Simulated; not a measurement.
# ZrTi5C6: properties of a relaxed candidate, part 3 of 3

The task, for ZrTi5C6: compute bands, density of states and charges, tighten the relaxation, compute its phonons and get its elastic tensor.

DFT PBE, scalar-relativistic, plane waves, PAW.

## (6) Phonons at the zone centre

Contents of input.yaml:

```yaml
crystal:
  lattice:
    - [3.1130667671, 0.0, 0.0]
    - [0.0, 4.4115862563, 0.0]
    - [0.0, 0.0, 9.3401648192]
  atoms:
    - { symbol: Zr, position: [0.0, 0.0, 0.0] }
    - { symbol: Ti, position: [0.0, 0.0, 0.6619135063] }
    - { symbol: Ti, position: [0.5, 0.5, 0.8273405059] }
    - { symbol: Ti, position: [0.5, 0.5, 0.1726594941] }
    - { symbol: Ti, position: [0.0, 0.0, 0.3380864937] }
    - { symbol: Ti, position: [0.5, 0.5, 0.5] }
    - { symbol: C, position: [0.0, 0.5, 0.6639576896] }
    - { symbol: C, position: [0.5, 0.0, 0.8222350279] }
    - { symbol: C, position: [0.0, 0.5, 0.0] }
    - { symbol: C, position: [0.5, 0.0, 0.1777649721] }
    - { symbol: C, position: [0.0, 0.5, 0.3360423104] }
    - { symbol: C, position: [0.5, 0.0, 0.5] }
basis:
  ecutwfc: 420
kpoints:
  mp_grid: { grid: [12, 8, 4] }
hamiltonian:
  xc: pbe
scf:
  occupations: { method: fermi_dirac, width: 0.15 }
output:
  eigenvalues: true
phonons:
  method: dfpt
```

On the command line:

```
dft run input.yaml --threads 1 --pin off --max-ram 2560MiB --backend cpu --events-out ev --progress --plain --runs-dir out
```

The program printed:

```text
Warning: RAYON_NUM_THREADS=1 ignored (pool sized by the plan → 1); use --threads N
band count auto-derived: 62 (N_el = 96.0; filled up to band 48; 60 by the electrons, moments and atoms)
zone centre: on kpoints.mp_grid the ground state, and the responses unless they are solved on pairs of k-points, stand on 105 of the mesh's 384 k-points, reduced under 4 symmetry operations, with k and −k counted as one. Each operation leaves every solved displacement unchanged or reverses it
Engine: dft, x86_64-unknown-linux-gnu
Pseudopotentials: kind: paw
Pseudopotential: Zr, paw, valence charge 12, recommended cutoff 420 eV (normal), Zr.paw
Pseudopotential: Ti, paw, valence charge 12, recommended cutoff 420 eV (normal), Ti.paw
Pseudopotential: C, paw, valence charge 4, recommended cutoff 420 eV (normal), C.paw
Functional definition: PBE
  parameter kappa = 0.804
  parameter beta = 0.06672455060314922
  exchange = pbe_x(kappa = kappa, mu = beta*pi^2/3)
  correlation = pbe_c(beta = beta)
Crystal: 12 atoms, lattice volume = 128.274 Å³
Basis set: ecut = 420 eV, 2503 PW (Γ), exchange–correlation on 48×60×128 points (8 copies of the dense FFT grid, shifted against one another)
Bands: 62, of which v1, the nominal top of the filled ones, is band 48 counted from 1 (47 counted from 0)
Symmetry: 8 space group operations
k-points: 105 of 384 (irreducible under 4 space group operations, time reversal used)
Non-local potential: Zr, projectors of the file, l = 0: 3, l = 1: 2, l = 2: 2, l = 3: 2
Non-local potential: Ti, projectors of the file, l = 0: 3, l = 1: 2, l = 2: 3, l = 3: 1
Non-local potential: C, projectors of the file, l = 0: 2, l = 1: 2, l = 2: 1
PAW form: soft (Blöchl's): semilocal exchange-correlation on the pseudo side does not see the compensation charge
PAW one-centre angular grid: Zr, 590 points (default); XC on 64 Gauss nodes
PAW one-centre angular grid: Ti, 590 points (default); XC on 64 Gauss nodes
PAW one-centre angular grid: C, 110 points (default); XC on 64 Gauss nodes
Initial density: superposition of atomic densities (neutral atoms: chi_scale 0, normalization atom), corrected by the library's trained network
Initial wavefunctions: pseudopotential atomic-orbital guess
Functional: x = pbe(κ = 0.804, μ = 0.2195149727645171), c = pbe(β = 0.06672455060314922)
SCF iter   1: F=—  HF=-18197.394159 eV  |F-HF|=—  |Δ(HF+E_count)|=         —  Δρ=4.23e-3  dr2=2.92e-2  ethr=1.77e-3  ⟨swp⟩=4.0  Hψ=23096  notcnv=0
preconditioner: auto → Kerker (q_TF=auto, 2.600 Å⁻¹)  [metal: Δε(μ)=0.016 eV  Ē_g=6.822 eV  σ=0.150 eV  W_gap=0.03  n_scr=42 (ndim 8)  ℏωp=22.7 eV  f_vac=0.000  D(μ)=1.95/eV (n_scr^D=10)]
SCF iter   2: F=—  HF=-18197.390140 eV  |F-HF|=—  |Δ(HF+E_count)|=   4.02e-3  Δρ=1.91e-3  dr2=6.94e-3  ethr=3.04e-5  ⟨swp⟩=2.0  Hψ=8067  notcnv=0
SCF iter   3: F=—  HF=-18197.389480 eV  |F-HF|=—  |Δ(HF+E_count)|=   6.60e-4  Δρ=4.96e-4  dr2=8.98e-4  ethr=7.23e-6  ⟨swp⟩=2.0  Hψ=7273  notcnv=0
SCF iter   4: F=—  HF=-18197.389403 eV  |F-HF|=—  |Δ(HF+E_count)|=   7.70e-5  Δρ=1.39e-4  dr2=1.09e-4  ethr=9.35e-7  ⟨swp⟩=2.0  Hψ=7690  notcnv=0
SCF iter   5: F=—  HF=-18197.389397 eV  |F-HF|=—  |Δ(HF+E_count)|=   6.94e-6  Δρ=3.69e-5  dr2=8.10e-6  ethr=1.13e-7  ⟨swp⟩=1.8  Hψ=6957  notcnv=0
SCF iter   6: F=—  HF=-18197.389388 eV  |F-HF|=—  |Δ(HF+E_count)|=   8.11e-6  Δρ=1.34e-5  dr2=6.62e-7  ethr=8.44e-9  ⟨swp⟩=2.0  Hψ=7810  notcnv=0
SCF iter   7: F=—  HF=-18197.389388 eV  |F-HF|=—  |Δ(HF+E_count)|=   5.41e-8  Δρ=3.36e-6  dr2=1.84e-8  ethr=6.90e-10  ⟨swp⟩=2.1  Hψ=8224  notcnv=0
SCF iter   8: F=—  HF=-18197.389388 eV  |F-HF|=—  |Δ(HF+E_count)|=  3.17e-10  Δρ=6.39e-7  dr2=3.74e-10  ethr=1.92e-11  ⟨swp⟩=2.0  Hψ=10578  notcnv=0
SCF iter   9: F=—  HF=-18197.389388 eV  |F-HF|=—  |Δ(HF+E_count)|=  1.53e-10  Δρ=1.48e-7  dr2=2.46e-11  ethr=1.00e-12  ⟨swp⟩=2.1  Hψ=8256  notcnv=0
SCF iter  10: F=-18197.389388 eV  HF=-18197.389388 eV  |F-HF|=7.28e-12  |Δ(HF+E_count)|=  3.64e-12  Δρ=3.17e-8  dr2=1.45e-12  ethr=1.00e-12  ⟨swp⟩=5.3  Hψ=24019  notcnv=0
the search or the solves at the SCF's close seem to have found levels that the self-consistency loop had missed (the run counts 1). By its estimate they hold under 1e-12 electrons; where the run keeps them, the occupations were computed again with them
SCF 1 converged in 10 iterations: F = -18197.389388 eV  dr2 = 1.45e-12
DFPT response loops at Γ: preconditioner auto → Kerker (q_TF=auto, 2.600 Å⁻¹) (partly filled bands, converged f_vac=0.000); β = 1.00, the filter's whole step (`scf.mixing.beta` (0.50) is not read by the response loops under this deck's `scf.mixing.preconditioner`; to damp them name `kerker` or `kerker_dos`, under which they read `scf.mixing.beta`, and type it under 1.00, their step now; both keys bind the ground state too); Broyden in place of MSR1
the run's response loops start from zero, take more passes and end by a threshold: the memory limit or budget leaves too little room for the subspace of the ground state's own states beside the solves, or none could be made (phonons.method)
```

Wall time 46 min (1 thread of AMD EPYC (Zen 3), shared host).

Time ran out before the run ended; nothing from it is used below.

## (7) Elastic constants, atoms relaxed

input.yaml, as its differences from that of step 6:

```diff
@@ -27,4 +27,8 @@
 output:
+  forces: true
+  stress: true
   eigenvalues: true
-phonons:
-  method: dfpt
+elastic:
+  mode: relaxed_ion
+  amplitude: 0.005
+  stencil: two_point
```

On the command line:

```
dft run input.yaml --threads 1 --pin off --max-ram 2560MiB --backend cpu --events-out ev --progress --plain --runs-dir out
```

The program printed:

```text
Warning: RAYON_NUM_THREADS=1 ignored (pool sized by the plan → 1); use --threads N
band count auto-derived: 67 (N_el = 96.0; filled up to band 48; 60 by the electrons, moments and atoms)
[... 10 set-up lines as earlier in the session ...]
Crystal: 12 atoms, lattice volume = 128.274 Å³
Basis set: ecut = 420 eV, 2503 PW (Γ), exchange–correlation on 48×60×128 points (8 copies of the dense FFT grid, shifted against one another)
Bands: 67, of which v1, the nominal top of the filled ones, is band 48 counted from 1 (47 counted from 0)
[... 2 set-up lines as earlier in the session ...]
k-points: 105 of 384
[... 10 set-up lines as earlier in the session ...]
SCF iter   1: F=—  HF=-18197.393768 eV  |F-HF|=—  |Δ(HF+E_count)|=         —  Δρ=4.21e-3  dr2=2.89e-2  ethr=1.77e-3  ⟨swp⟩=4.3  Hψ=25816  notcnv=0
preconditioner: auto → Kerker (q_TF=auto, 2.600 Å⁻¹)  [metal: Δε(μ)=0.015 eV  Ē_g=7.277 eV  σ=0.150 eV  W_gap=0.03  n_scr=42 (ndim 8)  ℏωp=22.7 eV  f_vac=0.000  D(μ)=1.95/eV (n_scr^D=10)]
SCF iter   2: F=—  HF=-18197.390320 eV  |F-HF|=—  |Δ(HF+E_count)|=   3.45e-3  Δρ=2.14e-3  dr2=8.75e-3  ethr=3.01e-5  ⟨swp⟩=1.0  Hψ=8207  notcnv=0
SCF iter   3: F=—  HF=-18197.389387 eV  |F-HF|=—  |Δ(HF+E_count)|=   9.32e-4  Δρ=3.39e-4  dr2=5.99e-4  ethr=9.11e-6  ⟨swp⟩=2.0  Hψ=7744  notcnv=0
SCF iter   4: F=—  HF=-18197.389338 eV  |F-HF|=—  |Δ(HF+E_count)|=   4.91e-5  Δρ=9.77e-5  dr2=6.63e-5  ethr=6.24e-7  ⟨swp⟩=1.7  Hψ=7236  notcnv=0
SCF iter   5: F=—  HF=-18197.389389 eV  |F-HF|=—  |Δ(HF+E_count)|=   5.07e-5  Δρ=2.49e-5  dr2=4.62e-6  ethr=6.91e-8  ⟨swp⟩=1.6  Hψ=7278  notcnv=0
SCF iter   6: F=—  HF=-18197.389388 eV  |F-HF|=—  |Δ(HF+E_count)|=   3.80e-7  Δρ=8.01e-6  dr2=1.71e-7  ethr=4.81e-9  ⟨swp⟩=1.8  Hψ=7566  notcnv=0
SCF iter   7: F=—  HF=-18197.389388 eV  |F-HF|=—  |Δ(HF+E_count)|=   5.23e-9  Δρ=2.13e-6  dr2=6.05e-9  ethr=1.78e-10  ⟨swp⟩=2.1  Hψ=10973  notcnv=0
SCF iter   8: F=—  HF=-18197.389388 eV  |F-HF|=—  |Δ(HF+E_count)|=  4.73e-11  Δρ=4.70e-7  dr2=2.32e-10  ethr=6.30e-12  ⟨swp⟩=2.0  Hψ=10499  notcnv=0
SCF iter   9: F=—  HF=-18197.389388 eV  |F-HF|=—  |Δ(HF+E_count)|=  3.64e-11  Δρ=1.17e-7  dr2=1.24e-11  ethr=2.42e-13 (applied; sched 1.00e-12)  ⟨swp⟩=2.0  Hψ=11008  notcnv=0
SCF iter  10: F=—  HF=-18197.389388 eV  |F-HF|=—  |Δ(HF+E_count)|=  3.64e-12  Δρ=3.07e-8  dr2=1.28e-12  ethr=1.29e-14 (applied; sched 1.00e-12)  ⟨swp⟩=2.0  Hψ=11343  notcnv=0
SCF iter  11: F=-18197.389388 eV  HF=-18197.389388 eV  |F-HF|=3.64e-12  |Δ(HF+E_count)|=    0.00e0  Δρ=6.53e-9  dr2=6.35e-14  ethr=1.00e-12  ⟨swp⟩=2.8  Hψ=24564  notcnv=0
the search or the solves at the SCF's close seem to have found levels that the self-consistency loop had missed (the run counts 1). By its estimate they hold under 1e-12 electrons; where the run keeps them, the occupations were computed again with them
SCF 1 converged in 11 iterations: F = -18197.389388 eV  dr2 = 6.35e-14
relax step   1: F+E_penalty+E_count = -18197.38938834 eV  Δ(F+E_penalty+E_count) = +0.000e0 eV  max|allowed force component| = 4.641e-4 eV/Å  Δτ_max = 0.0000 Å  (11 SCF iters, accepted)
[... 2 set-up lines as earlier in the session ...]
iter 1 solved again at ethr=5.03e-7 eV; its pass at ethr=3.10e-3 eV (dr2=4.83e-4 eV) is discarded
SCF iter   1: F=—  HF=-18197.389364 eV  |F-HF|=—  |Δ(HF+E_count)|=         —  Δρ=1.93e-4  dr2=3.89e-4  ethr=5.03e-7  ⟨swp⟩=2.5  Hψ=37879  notcnv=0
preconditioner: auto → Kerker (q_TF=auto, 2.600 Å⁻¹)  [metal: Δε(μ)=0.021 eV  Ē_g=7.300 eV  σ=0.150 eV  W_gap=0.04  n_scr=42 (ndim 8)  ℏωp=22.7 eV  f_vac=0.000  D(μ)=1.94/eV (n_scr^D=10)]
SCF iter   2: F=—  HF=-18197.389346 eV  |F-HF|=—  |Δ(HF+E_count)|=   1.78e-5  Δρ=1.03e-4  dr2=1.78e-4  ethr=4.05e-7  ⟨swp⟩=1.0  Hψ=7035  notcnv=0
SCF iter   3: F=—  HF=-18197.389333 eV  |F-HF|=—  |Δ(HF+E_count)|=   1.39e-5  Δρ=2.31e-5  dr2=9.84e-6  ethr=1.85e-7  ⟨swp⟩=1.1  Hψ=7062  notcnv=0
SCF iter   4: F=—  HF=-18197.389391 eV  |F-HF|=—  |Δ(HF+E_count)|=   5.81e-5  Δρ=1.09e-5  dr2=3.16e-7  ethr=1.03e-8  ⟨swp⟩=2.4  Hψ=9487  notcnv=0
SCF iter   5: F=—  HF=-18197.389388 eV  |F-HF|=—  |Δ(HF+E_count)|=   2.23e-6  Δρ=2.08e-6  dr2=4.65e-9  ethr=3.29e-10  ⟨swp⟩=2.0  Hψ=8684  notcnv=0
SCF iter   6: F=—  HF=-18197.389388 eV  |F-HF|=—  |Δ(HF+E_count)|=  5.97e-10  Δρ=6.09e-7  dr2=5.07e-10  ethr=4.85e-12  ⟨swp⟩=2.0  Hψ=9350  notcnv=0
SCF iter   7: F=—  HF=-18197.389388 eV  |F-HF|=—  |Δ(HF+E_count)|=  2.18e-11  Δρ=1.27e-7  dr2=2.31e-11  ethr=5.28e-13 (applied; sched 1.00e-12)  ⟨swp⟩=2.0  Hψ=9525  notcnv=0
SCF iter   8: F=—  HF=-18197.389388 eV  |F-HF|=—  |Δ(HF+E_count)|=    0.00e0  Δρ=2.85e-8  dr2=1.01e-12  ethr=2.40e-14 (applied; sched 1.00e-12)  ⟨swp⟩=2.4  Hψ=11917  notcnv=0
SCF iter   9: F=-18197.389388 eV  HF=-18197.389388 eV  |F-HF|=3.64e-12  |Δ(HF+E_count)|=  3.64e-12  Δρ=6.91e-9  dr2=5.10e-14  ethr=1.00e-12  ⟨swp⟩=4.0  Hψ=19235  notcnv=0
SCF 2 converged in 9 iterations: F = -18197.389388 eV  dr2 = 5.10e-14
relax step   2: F+E_penalty+E_count = -18197.38938837 eV  Δ(F+E_penalty+E_count) = -2.327e-8 eV  max|allowed force component| = 2.074e-4 eV/Å  Δτ_max = 0.0000 Å  (9 SCF iters, accepted)
[... 1 set-up line as earlier in the session ...]
iter 1 solved again at ethr=2.18e-11 eV; its pass at ethr=3.10e-3 eV (dr2=2.09e-8 eV) is discarded
SCF iter   1: F=—  HF=-18197.389331 eV  |F-HF|=—  |Δ(HF+E_count)|=         —  Δρ=4.74e-6  dr2=1.96e-8  ethr=2.18e-11  ⟨swp⟩=2.3  Hψ=27847  notcnv=0
preconditioner: auto → Kerker (q_TF=auto, 2.600 Å⁻¹)  [metal: Δε(μ)=0.021 eV  Ē_g=7.300 eV  σ=0.150 eV  W_gap=0.03  n_scr=42 (ndim 8)  ℏωp=22.7 eV  f_vac=0.000  D(μ)=1.93/eV (n_scr^D=10)]
SCF iter   2: F=—  HF=-18197.389388 eV  |F-HF|=—  |Δ(HF+E_count)|=   5.75e-5  Δρ=2.02e-6  dr2=4.84e-9  ethr=2.04e-11  ⟨swp⟩=2.9  Hψ=13112  notcnv=0
SCF iter   3: F=—  HF=-18197.389388 eV  |F-HF|=—  |Δ(HF+E_count)|=  6.51e-10  Δρ=1.33e-6  dr2=2.46e-9  ethr=5.05e-12  ⟨swp⟩=1.1  Hψ=7044  notcnv=0
SCF iter   4: F=—  HF=-18197.389388 eV  |F-HF|=—  |Δ(HF+E_count)|=  4.87e-10  Δρ=2.37e-7  dr2=1.12e-10  ethr=2.56e-12  ⟨swp⟩=2.1  Hψ=9024  notcnv=0
SCF iter   5: F=—  HF=-18197.389388 eV  |F-HF|=—  |Δ(HF+E_count)|=  2.18e-11  Δρ=2.40e-7  dr2=3.05e-11  ethr=1.16e-13 (applied; sched 1.00e-12)  ⟨swp⟩=1.6  Hψ=7288  notcnv=0
SCF iter   6: F=—  HF=-18197.389388 eV  |F-HF|=—  |Δ(HF+E_count)|=  1.46e-11  Δρ=8.43e-8  dr2=3.98e-12  ethr=3.18e-14 (applied; sched 1.00e-12)  ⟨swp⟩=2.2  Hψ=8676  notcnv=0
SCF iter   7: F=—  HF=-18197.389388 eV  |F-HF|=—  |Δ(HF+E_count)|=  7.28e-12  Δρ=2.09e-8  dr2=2.81e-13  ethr=4.15e-15 (applied; sched 1.00e-12)  ⟨swp⟩=2.3  Hψ=9500  notcnv=0
iter 8 did not close the SCF: its close was put off for the readings that it lacked (scf_convergence_deferred on its scf_iter line)
SCF iter   8: F=-18197.389388 eV  HF=-18197.389388 eV  |F-HF|=3.64e-12  |Δ(HF+E_count)|=    0.00e0  Δρ=1.08e-8  dr2=5.96e-14  ethr=2.93e-16 (applied; sched 1.00e-12)  ⟨swp⟩=1.5  Hψ=7445  notcnv=0
iter 9 did not close the SCF: its close was put off for the readings that it lacked (scf_convergence_deferred on its scf_iter line)
SCF iter   9: F=-18197.389388 eV  HF=-18197.389388 eV  |F-HF|=7.28e-12  |Δ(HF+E_count)|=  7.28e-12  Δρ=3.66e-9  dr2=6.50e-15  ethr=1.04e-16 (applied; sched 1.00e-12)  ⟨swp⟩=1.1  Hψ=7071  notcnv=0
iter 10 did not close the SCF: its close was put off for the readings that it lacked (scf_convergence_deferred on its scf_iter line)
SCF iter  10: F=-18197.389388 eV  HF=-18197.389388 eV  |F-HF|=0.00e0  |Δ(HF+E_count)|=  3.64e-12  Δρ=1.62e-10  dr2=3.59e-17  ethr=1.04e-16 (applied; sched 1.00e-12)  ⟨swp⟩=1.0  Hψ=7035  notcnv=0
iter 11 did not close the SCF: its close was put off for the readings that it lacked (scf_convergence_deferred on its scf_iter line)
SCF iter  11: F=-18197.389388 eV  HF=-18197.389388 eV  |F-HF|=0.00e0  |Δ(HF+E_count)|=  3.64e-12  Δρ=7.20e-11  dr2=1.09e-17  ethr=1.04e-16 (applied; sched 1.00e-12)  ⟨swp⟩=1.0  Hψ=7035  notcnv=0
SCF iter  12: F=-18197.389388 eV  HF=-18197.389388 eV  |F-HF|=3.64e-12  |Δ(HF+E_count)|=    0.00e0  Δρ=2.15e-11  dr2=5.72e-19  ethr=1.00e-12  ⟨swp⟩=1.7  Hψ=14691  notcnv=0
SCF 3 converged in 12 iterations: F = -18197.389388 eV  dr2 = 5.72e-19
relax step   3: F+E_penalty+E_count = -18197.38938837 eV  Δ(F+E_penalty+E_count) = -3.285e-9 eV  max|allowed force component| = 1.615e-5 eV/Å  Δτ_max = 0.0000 Å  (12 SCF iters, accepted)
[... from here on, the SCF cycles and remarks between the steps are left out ...]
relax step   1: F+E_penalty+E_count = -18197.38458056 eV  Δ(F+E_penalty+E_count) = +0.000e0 eV  max|allowed force component| = 1.435e-2 eV/Å  Δτ_max = 0.0000 Å  (12 SCF iters, accepted)
relax step   2: F+E_penalty+E_count = -18197.38459266 eV  Δ(F+E_penalty+E_count) = -1.210e-5 eV  max|allowed force component| = 3.067e-3 eV/Å  Δτ_max = 0.0007 Å  (9 SCF iters, accepted)
relax step   3: F+E_penalty+E_count = -18197.38459324 eV  Δ(F+E_penalty+E_count) = -5.759e-7 eV  max|allowed force component| = 1.390e-3 eV/Å  Δτ_max = 0.0001 Å  (8 SCF iters, accepted)
relax step   4: F+E_penalty+E_count = -18197.38459333 eV  Δ(F+E_penalty+E_count) = -9.787e-8 eV  max|allowed force component| = 1.253e-4 eV/Å  Δτ_max = 0.0001 Å  (8 SCF iters, accepted)
relax step   5: F+E_penalty+E_count = -18197.38459334 eV  Δ(F+E_penalty+E_count) = -1.353e-9 eV  max|allowed force component| = 9.592e-6 eV/Å  Δτ_max = 0.0000 Å  (12 SCF iters, accepted)
relax step   1: F+E_penalty+E_count = -18197.38474828 eV  Δ(F+E_penalty+E_count) = +0.000e0 eV  max|allowed force component| = 1.389e-2 eV/Å  Δτ_max = 0.0000 Å  (12 SCF iters, accepted)
relax step   2: F+E_penalty+E_count = -18197.38476067 eV  Δ(F+E_penalty+E_count) = -1.239e-5 eV  max|allowed force component| = 7.960e-4 eV/Å  Δτ_max = 0.0008 Å  (9 SCF iters, accepted)
relax step   3: F+E_penalty+E_count = -18197.38476071 eV  Δ(F+E_penalty+E_count) = -3.969e-8 eV  max|allowed force component| = 1.846e-5 eV/Å  Δτ_max = 0.0000 Å  (11 SCF iters, accepted)
relax step   1: F+E_penalty+E_count = -18197.38437549 eV  Δ(F+E_penalty+E_count) = +0.000e0 eV  max|allowed force component| = 2.259e-2 eV/Å  Δτ_max = 0.0000 Å  (11 SCF iters, accepted)
relax step   2: F+E_penalty+E_count = -18197.38440298 eV  Δ(F+E_penalty+E_count) = -2.749e-5 eV  max|allowed force component| = 5.648e-3 eV/Å  Δτ_max = 0.0009 Å  (9 SCF iters, accepted)
SCF iter   1: F=—  HF=-18197.384366 eV  |F-HF|=—  |Δ(HF+E_count)|=         —  Δρ=3.86e-5  dr2=7.51e-6  ethr=4.18e-8  ⟨swp⟩=7.7  Hψ=16969  notcnv=0
SCF iter   2: F=—  HF=-18197.384406 eV  |F-HF|=—  |Δ(HF+E_count)|=   4.00e-5  Δρ=1.97e-5  dr2=3.05e-6  ethr=7.82e-9  ⟨swp⟩=2.1  Hψ=9371  notcnv=0
SCF iter   3: F=—  HF=-18197.384405 eV  |F-HF|=—  |Δ(HF+E_count)|=   2.70e-7  Δρ=4.27e-6  dr2=2.28e-7  ethr=3.18e-9  ⟨swp⟩=1.4  Hψ=7121  notcnv=0
SCF iter   4: F=—  HF=-18197.384405 eV  |F-HF|=—  |Δ(HF+E_count)|=   2.63e-8  Δρ=1.37e-6  dr2=1.63e-8  ethr=2.38e-10  ⟨swp⟩=1.8  Hψ=7451  notcnv=0
SCF iter   5: F=—  HF=-18197.384405 eV  |F-HF|=—  |Δ(HF+E_count)|=   1.85e-9  Δρ=5.53e-7  dr2=5.10e-10  ethr=1.70e-11  ⟨swp⟩=2.0  Hψ=7871  notcnv=0
SCF iter   6: F=—  HF=-18197.384405 eV  |F-HF|=—  |Δ(HF+E_count)|=  5.09e-11  Δρ=1.28e-7  dr2=2.90e-11  ethr=5.31e-13 (applied; sched 1.00e-12)  ⟨swp⟩=2.0  Hψ=9347  notcnv=0
SCF iter   7: F=—  HF=-18197.384405 eV  |F-HF|=—  |Δ(HF+E_count)|=  7.28e-12  Δρ=3.06e-8  dr2=1.29e-12  ethr=3.02e-14 (applied; sched 1.00e-12)  ⟨swp⟩=2.5  Hψ=10507  notcnv=0
SCF iter   8: F=—  HF=-18197.384405 eV  |F-HF|=—  |Δ(HF+E_count)|=    0.00e0  Δρ=9.31e-9  dr2=1.29e-13  ethr=1.00e-12  ⟨swp⟩=4.0  Hψ=19813  notcnv=0
SCF iter   9: F=-18197.384405 eV  HF=-18197.384405 eV  |F-HF|=0.00e0  |Δ(HF+E_count)|=  3.64e-12  Δρ=2.74e-9  dr2=8.27e-15  ethr=1.00e-12  ⟨swp⟩=3.8  Hψ=17947  notcnv=0
SCF 17 converged in 9 iterations: F = -18197.384405 eV  dr2 = 8.27e-15
relax step   3: F+E_penalty+E_count = -18197.38440534 eV  Δ(F+E_penalty+E_count) = -2.362e-6 eV  max|allowed force component| = 2.132e-3 eV/Å  Δτ_max = 0.0002 Å  (9 SCF iters, accepted)
SCF iter   1: F=—  HF=-18197.384362 eV  |F-HF|=—  |Δ(HF+E_count)|=         —  Δρ=1.81e-5  dr2=6.62e-7  ethr=5.92e-8  ⟨swp⟩=6.9  Hψ=15655  notcnv=0
SCF iter   2: F=—  HF=-18197.384406 eV  |F-HF|=—  |Δ(HF+E_count)|=   4.37e-5  Δρ=9.34e-6  dr2=1.93e-7  ethr=6.90e-10  ⟨swp⟩=2.1  Hψ=13217  notcnv=0
SCF iter   3: F=—  HF=-18197.384405 eV  |F-HF|=—  |Δ(HF+E_count)|=   4.61e-8  Δρ=2.31e-6  dr2=1.15e-8  ethr=2.01e-10  ⟨swp⟩=2.0  Hψ=9201  notcnv=0
SCF iter   4: F=—  HF=-18197.384405 eV  |F-HF|=—  |Δ(HF+E_count)|=   1.50e-9  Δρ=1.00e-6  dr2=1.61e-9  ethr=1.20e-11  ⟨swp⟩=2.0  Hψ=8491  notcnv=0
SCF iter   5: F=—  HF=-18197.384405 eV  |F-HF|=—  |Δ(HF+E_count)|=  1.09e-10  Δρ=1.39e-7  dr2=1.27e-10  ethr=1.67e-12  ⟨swp⟩=2.2  Hψ=8802  notcnv=0
SCF iter   6: F=—  HF=-18197.384405 eV  |F-HF|=—  |Δ(HF+E_count)|=  1.09e-11  Δρ=4.66e-8  dr2=1.48e-11  ethr=1.32e-13 (applied; sched 1.00e-12)  ⟨swp⟩=1.3  Hψ=7186  notcnv=0
SCF iter   7: F=—  HF=-18197.384405 eV  |F-HF|=—  |Δ(HF+E_count)|=  3.64e-12  Δρ=1.44e-8  dr2=9.42e-13  ethr=1.54e-14 (applied; sched 1.00e-12)  ⟨swp⟩=1.9  Hψ=7521  notcnv=0
Step cancelled. What follows is not a result of the run: it is the report of the last solve that finished, which converged after 9 SCF iterations.
Free energy (F): -18197.384405 eV
Harris-Foulkes:  -18197.384405 eV  (|F-HF|=0.00e0)
Internal energy: -18197.234103 eV  (E = F + TS)
E sigma→0 (E₀):  -18197.309254 eV
Entropy (-TS):   -0.150303 eV (-12.525 meV/atom)
Fermi energy:    14.711695 eV
--- Per-component energies (eV) ---
  E_band       = -603.843973
  E_kinetic    = 2234.651188
  E_local      = -4531.548595  (includes V_loc(G=0)·N_el)
  E_nonlocal   = 264.702393
  E_hartree    = 1781.397163
  E_xc         = -948.648645
  E_vxc        = -1173.416026  (∫ρ·V_xc dr)
  E_paw        = -8777.936860  (= ΣΔE_a)
  E_vpaw       = -961.027945  (= ΣTr[D̂ρ^β])
  E_aug_tail   = 0.000685  (compensation charges beyond the density's cutoff)
  E_ewald      = -8219.851433
  E_smearing   = -0.150303  (= −TS)
  E_closure    = -0.000000  (closes the sum)
  Σ components = -18197.384405   (vs F -18197.384405, Δ=0.00e0)
--- Forces (eV/Å), atoms counted from 1 ---
  atom   1  Zr     0.00000000     0.00000000     0.00000000
  atom   2  Ti     0.00000000     0.00000000    -0.00119762
  atom   3  Ti     0.00000000     0.00000000    -0.00100726
  atom   4  Ti     0.00000000     0.00000000     0.00100726
  atom   5  Ti     0.00000000     0.00000000     0.00119762
  atom   6  Ti     0.00000000     0.00000000     0.00000000
  atom   7  C      0.00000000     0.00000000     0.00213181
  atom   8  C      0.00000000     0.00000000     0.00055643
  atom   9  C     -0.00000000     0.00000000     0.00000000
  atom  10  C      0.00000000     0.00000000    -0.00055643
  atom  11  C      0.00000000     0.00000000    -0.00213181
  atom  12  C      0.00000000     0.00000000     0.00000000
  max |Σ_I F_I| component: 1.22e-29 eV/Å
End of that report.
Error: SIGTERM received: cancelled by the caller after 7 completed SCF iterations
```

It took 27 min on 1 thread of AMD EPYC (Zen 3), shared host.

Time ran out before the run ended; nothing from it is used below.

## (8) Summary of results

This closing draws on all 3 parts.

| quantity | value |
| --- | --- |
| gap | none (metal) |
| states at the Fermi level | 1.67 per eV per cell |

In words: It comes out metallic. Of the projected weight within 0.25 eV of the Fermi level, the largest part is C 2p (51 %) and Ti 3d (42 %).
